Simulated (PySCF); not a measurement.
# B3LYP/def2-SVPD run of C2H2BrN (bromoacetonitrile)

Aim: the energy change on altering one bond length of C2H2BrN (bromoacetonitrile) at B3LYP/def2-SVPD, from 2 runs. 

The results are computed with PySCF 2.14.0.

## (1) Starting point

The species is C2H2BrN (6 atoms), typed as a singlet with charge 0. As SMILES, `N#CCBr`. The coordinates come from a PBE0-D4/def2-TZVP relaxation.

Bond lengths: N1–C2 1.149 Å, C2–C3 1.444 Å, C3–Br4 1.940 Å, C3–H5 1.088 Å, C3–H6 1.088 Å. Angles: N1–C2–C3 179.0°, C2–C3–Br4 111.4°, C2–C3–H5 110.5°, C2–C3–H6 110.5°, Br4–C3–H5 107.2°, Br4–C3–H6 107.2°, H5–C3–H6 109.9°.

## (2) A single-point energy at B3LYP/def2-SVPD

job.py reads:

```python
# N#CCBr
from pyscf import gto, dft

molecule = gto.M(
    atom='''
N      0.880990    -3.698383     1.580189
C      0.515706    -1.710202     0.786693
C      0.097321     0.803889    -0.188217
Br    -2.941737     0.954690    -2.233278
H      1.665983     1.384035    -1.385169
H     -0.138706     2.145217     1.352666
''',
    spin=0,
    verbose=4,
    max_memory=1860,
    basis='def2-svpd',
    unit='bohr',
)

ks = dft.RKS(molecule, xc='b3lyp')
ks.grids.level = 5
ks.conv_tol = 1e-10
ks.kernel()
if not ks.converged:
    ks = ks.newton().run(ks.mo_coeff, ks.mo_occ)

e_tot = ks.e_tot
print('E = %.10f Eh' % e_tot)
```

The run is started by

```bash
$ OMP_NUM_THREADS=1 python job.py
```

What it wrote:

```text
PySCF version 2.14.0

[INPUT] num. atoms = 6
[INPUT] num. electrons = 56
[INPUT] charge = 0
[INPUT] spin (= nelec alpha-beta = 2S) = 0
[INPUT] symmetry False subgroup None
[INPUT] Mole.unit = bohr
[INPUT] Symbol           X                Y                Z      unit          X                Y                Z       unit  Magmom
[INPUT]  1 N      0.466199831048  -1.957100000854   0.836200007746 AA    0.880990000000  -3.698383000000   1.580189000000 Bohr   0.0
[INPUT]  2 C      0.272899862735  -0.904999924470   0.416300007590 AA    0.515706000000  -1.710202000000   0.786693000000 Bohr   0.0
[INPUT]  3 C      0.051500055344   0.425399738909  -0.099600147108 AA    0.097321000000   0.803889000000  -0.188217000000 Bohr   0.0
[INPUT]  4 Br    -1.556700180920   0.505200191493  -1.181799823249 AA   -2.941737000000   0.954690000000  -2.233278000000 Bohr   0.0
[INPUT]  5 H      0.881600237380   0.732399781116  -0.732999868073 AA    1.665983000000   1.384035000000  -1.385169000000 Bohr   0.0
[INPUT]  6 H     -0.073400054218   1.135199948878   0.715800021186 AA   -0.138706000000   2.145217000000   1.352666000000 Bohr   0.0

nuclear repulsion = 198.724885251197
number of shells = 47
number of NR pGTOs = 193
number of NR cGTOs = 117
basis = def2-svpd
ecp = {}

******** <class 'pyscf.dft.rks.RKS'> ********
method = RKS
initial guess = minao
damping factor = 0
level_shift factor = 0
DIIS = <class 'pyscf.scf.diis.CDIIS'>
diis_start_cycle = 1
diis_space = 8
diis_damp = 0
SCF conv_tol = 1e-10
SCF conv_tol_grad = None
SCF max_cycles = 50
direct_scf = True
direct_scf_tol = 1e-13
XC library pyscf.dft.libxc version 7.0.0
    S. Lehtola, C. Steigemann, M. J.T. Oliveira, and M. A.L. Marques.,  SoftwareX 7, 1–5 (2018)
XC functionals = b3lyp
    P. J. Stephens, F. J. Devlin, C. F. Chabalowski, and M. J. Frisch.,  J. Phys. Chem. 98, 11623 (1994)
radial grids:
    Treutler-Ahlrichs [JCP 102, 346 (1995); DOI:10.1063/1.469408] (M4) radial grids

becke partition: Becke, JCP 88, 2547 (1988); DOI:10.1063/1.454033
pruning grids: <function nwchem_prune>
grids dens level: 5
symmetrized grids: False
atomic radii adjust function: <function treutler_atomic_radii_adjust>
small_rho_cutoff = 0
Set gradient conv threshold to 1e-05
Initial guess from minao.
tot grids = 219888
init E= -2705.22302884161
  HOMO = -0.31339235863413  LUMO = -0.0952678648140424  gap/eV = 5.93547
cycle= 1 E= -2705.87621657  delta_E= -0.653  |g|= 0.434  |ddm|= 3.33
  HOMO = -0.276427467597226  LUMO = -0.0832344213215186  gap/eV = 5.25705
cycle= 2 E= -2705.64977188894  delta_E= 0.226  |g|= 1.08  |ddm|= 1.67
  HOMO = -0.308641528096214  LUMO = -0.065646956332837  gap/eV = 6.61222
cycle= 3 E= -2705.92240903351  delta_E= -0.273  |g|= 0.0557  |ddm|= 1.14
  HOMO = -0.312883137417057  LUMO = -0.0687575988873044  gap/eV = 6.64299
cycle= 4 E= -2705.92287826563  delta_E= -0.000469  |g|= 0.0207  |ddm|= 0.0913
  HOMO = -0.313034765999951  LUMO = -0.0685922068032796  gap/eV = 6.65162
cycle= 5 E= -2705.92296551974  delta_E= -8.73e-05  |g|= 0.00772  |ddm|= 0.0335
  HOMO = -0.312754310025313  LUMO = -0.0679301868382036  gap/eV = 6.66200
cycle= 6 E= -2705.92297935465  delta_E= -1.38e-05  |g|= 0.00162  |ddm|= 0.012
  HOMO = -0.312574869537811  LUMO = -0.0679676282805546  gap/eV = 6.65610
cycle= 7 E= -2705.9229800296  delta_E= -6.75e-07  |g|= 0.000385  |ddm|= 0.00293
  HOMO = -0.31264494988317  LUMO = -0.0679919707604117  gap/eV = 6.65735
cycle= 8 E= -2705.92298007486  delta_E= -4.53e-08  |g|= 8.71e-05  |ddm|= 0.000656
  HOMO = -0.312634168264505  LUMO = -0.0679839765355745  gap/eV = 6.65727
cycle= 9 E= -2705.92298007642  delta_E= -1.56e-09  |g|= 2.36e-05  |ddm|= 0.00012
  HOMO = -0.312635291770125  LUMO = -0.067985308158788  gap/eV = 6.65727
cycle= 10 E= -2705.92298007654  delta_E= -1.23e-10  |g|= 3.93e-06  |ddm|= 3.36e-05
  HOMO = -0.312634643673134  LUMO = -0.0679848424502736  gap/eV = 6.65726
cycle= 11 E= -2705.92298007654  delta_E= -2.27e-12  |g|= 2.21e-06  |ddm|= 9.53e-06
  HOMO = -0.312635046735258  LUMO = -0.0679851345702978  gap/eV = 6.65726
Extra cycle  E= -2705.92298007653  delta_E= 9.09e-12  |g|= 5.09e-06  |ddm|= 7.84e-06
converged SCF energy = -2705.92298007653
E = -2705.9229800765 Eh
```

Wall time 19 s (1 thread of Intel Xeon Platinum 8488C (Sapphire Rapids), shared host); peak memory 0.65 GiB.

## (3) The distorted shape

input.py reads:

```python
from pyscf import gto, dft

system = gto.M(
    atom=[
    ('N', (0.576900, -2.622301, 1.094150)),
    ('C', (0.383600, -1.570201, 0.674250)),
    ('C', (0.051500, 0.425400, -0.099600)),
    ('Br', (-1.556700, 0.505200, -1.181800)),
    ('H', (0.881600, 0.732400, -0.733000)),
    ('H', (-0.073400, 1.135200, 0.715800)),
],
    basis='def2-svpd',
    max_memory=1860,
    verbose=3,
)

ks = dft.RKS(system)
ks.xc = 'b3lyp'
ks.conv_tol = 1e-10
ks.grids.level = 5
ks.kernel()
if not ks.converged:
    ks = ks.newton().run(ks.mo_coeff, ks.mo_occ)

e_final = ks.e_tot
print(f'total energy: {e_final:.8f} hartree')
```

The run is started by

```bash
$ OMP_NUM_THREADS=1 python input.py
```

What it wrote:

```text
converged SCF energy = -2705.82081172699
total energy: -2705.82081173 hartree
```

Run time: 21 s. Hardware: 1 thread of Intel Xeon Platinum 8488C (Sapphire Rapids), shared host; peak memory 0.65 GiB.

## (4) What came out

Level: B3LYP/def2-SVPD.

| quantity | value |
| --- | --- |
| first shape: total energy | -2705.92298 Eh |
| first shape: dipole moment | 3.28 D |
| first shape: HOMO energy | -8.51 eV |
| first shape: LUMO energy | -1.85 eV |
| first shape: HOMO–LUMO gap | 6.66 eV |
| distorted shape: total energy | -2705.82081 Eh |
| distorted shape: dipole moment | 4.86 D |
| distorted shape: HOMO energy | -8.86 eV |
| distorted shape: LUMO energy | -3.58 eV |
| distorted shape: HOMO–LUMO gap | 5.27 eV |
| energy change with the C2–C3 bond stretched from 1.444 to 2.166 Å | 2.780 eV |

One bond (distorted shape) is far stretched, which a spin-restricted single reference describes badly; a broken-symmetry solution may lie lower. With the C2–C3 bond stretched from 1.444 to 2.166 Å the energy rises by 2.78 eV (268 kJ/mol). The first shape isn't relaxed at this level, so the change isn't measured from a minimum. A restricted reference can't describe the breaking bond well at this length.
